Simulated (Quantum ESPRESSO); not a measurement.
Crystal: NbTe2.

```xyz
3
Lattice="3.7205 0.0000 0.0000 -1.8602 3.2220 0.0000 0.0000 0.0000 7.1483" Properties=species:S:1:pos:R:3 pbc="T T T"
Te    0.0000    2.1480    1.8183
Te    1.8602    1.0740    5.3300
Nb    0.0000    0.0000    0.0000
```

Measurements of this composition are mostly on another form, of space group No. 12.

```yaml
Program: Quantum ESPRESSO 7.5
Task: relaxation of cell and atoms
Functional: PBEsol
Dispersion: rVV10
Potentials_or_basis: GBRV 1.5 PBEsol
Cutoff: 612 eV
Density_cutoff: 4898 eV
k_mesh: 8 × 8 × 4
Occupations: fermi-dirac, width 0.05 eV
Spin: no spin polarisation
```

At the start: pressure -5.4 GPa; volume 28.56 Å³/atom.

Problem. How do energy, volume and symmetry change on relaxing?

Solution. Over 11 steps the energy falls by 85.9 meV/atom and the volume is 24.20 Å³/atom (-15.3 %); space group P-3m1 (No. 164, to 0.05 Å).

The path:
```
step  energy change (eV)  largest force (eV/Å)  pressure (GPa)  volume (Å³)
   1              0.0000                0.0499           -5.43        85.69
   2             -0.0363                0.1121           -4.44        84.51
   3             -0.1137                0.7837            0.38        79.36
   4             -0.1292                0.7297            0.45        78.80
   5             -0.1931                0.0416            0.14        74.85
   6             -0.1972                0.0570           -0.22        75.34
   7             -0.2084                0.0752           -0.74        75.80
   8             -0.2319                0.0811           -1.33        75.65
   9             -0.2516                0.0444           -1.16        74.19
  10             -0.2565                0.0072           -0.35        72.77
  11             -0.2578                0.0091           -0.03        72.60
```

Final structure:
```xyz
3
Lattice="3.6049 0.0000 0.0000 -1.8025 3.1220 0.0000 0.0000 0.0000 6.4508" Properties=species:S:1:pos:R:3 pbc="T T T"
Te    0.0000    2.0813    1.8294
Te    1.8025    1.0407    4.6214
Nb    0.0000    0.0000    0.0000
```

Caveat: rVV10's parameter b was fitted to another functional; the volume moved by over 15 % at a fixed basis, so the end points are rough.

Time and hardware: the Quantum ESPRESSO run behind this (3 atoms in its input) needed 4.2 min (wall time) on 2 MPI ranks of Arm Neoverse V2. The host was shared, so the time is rough.
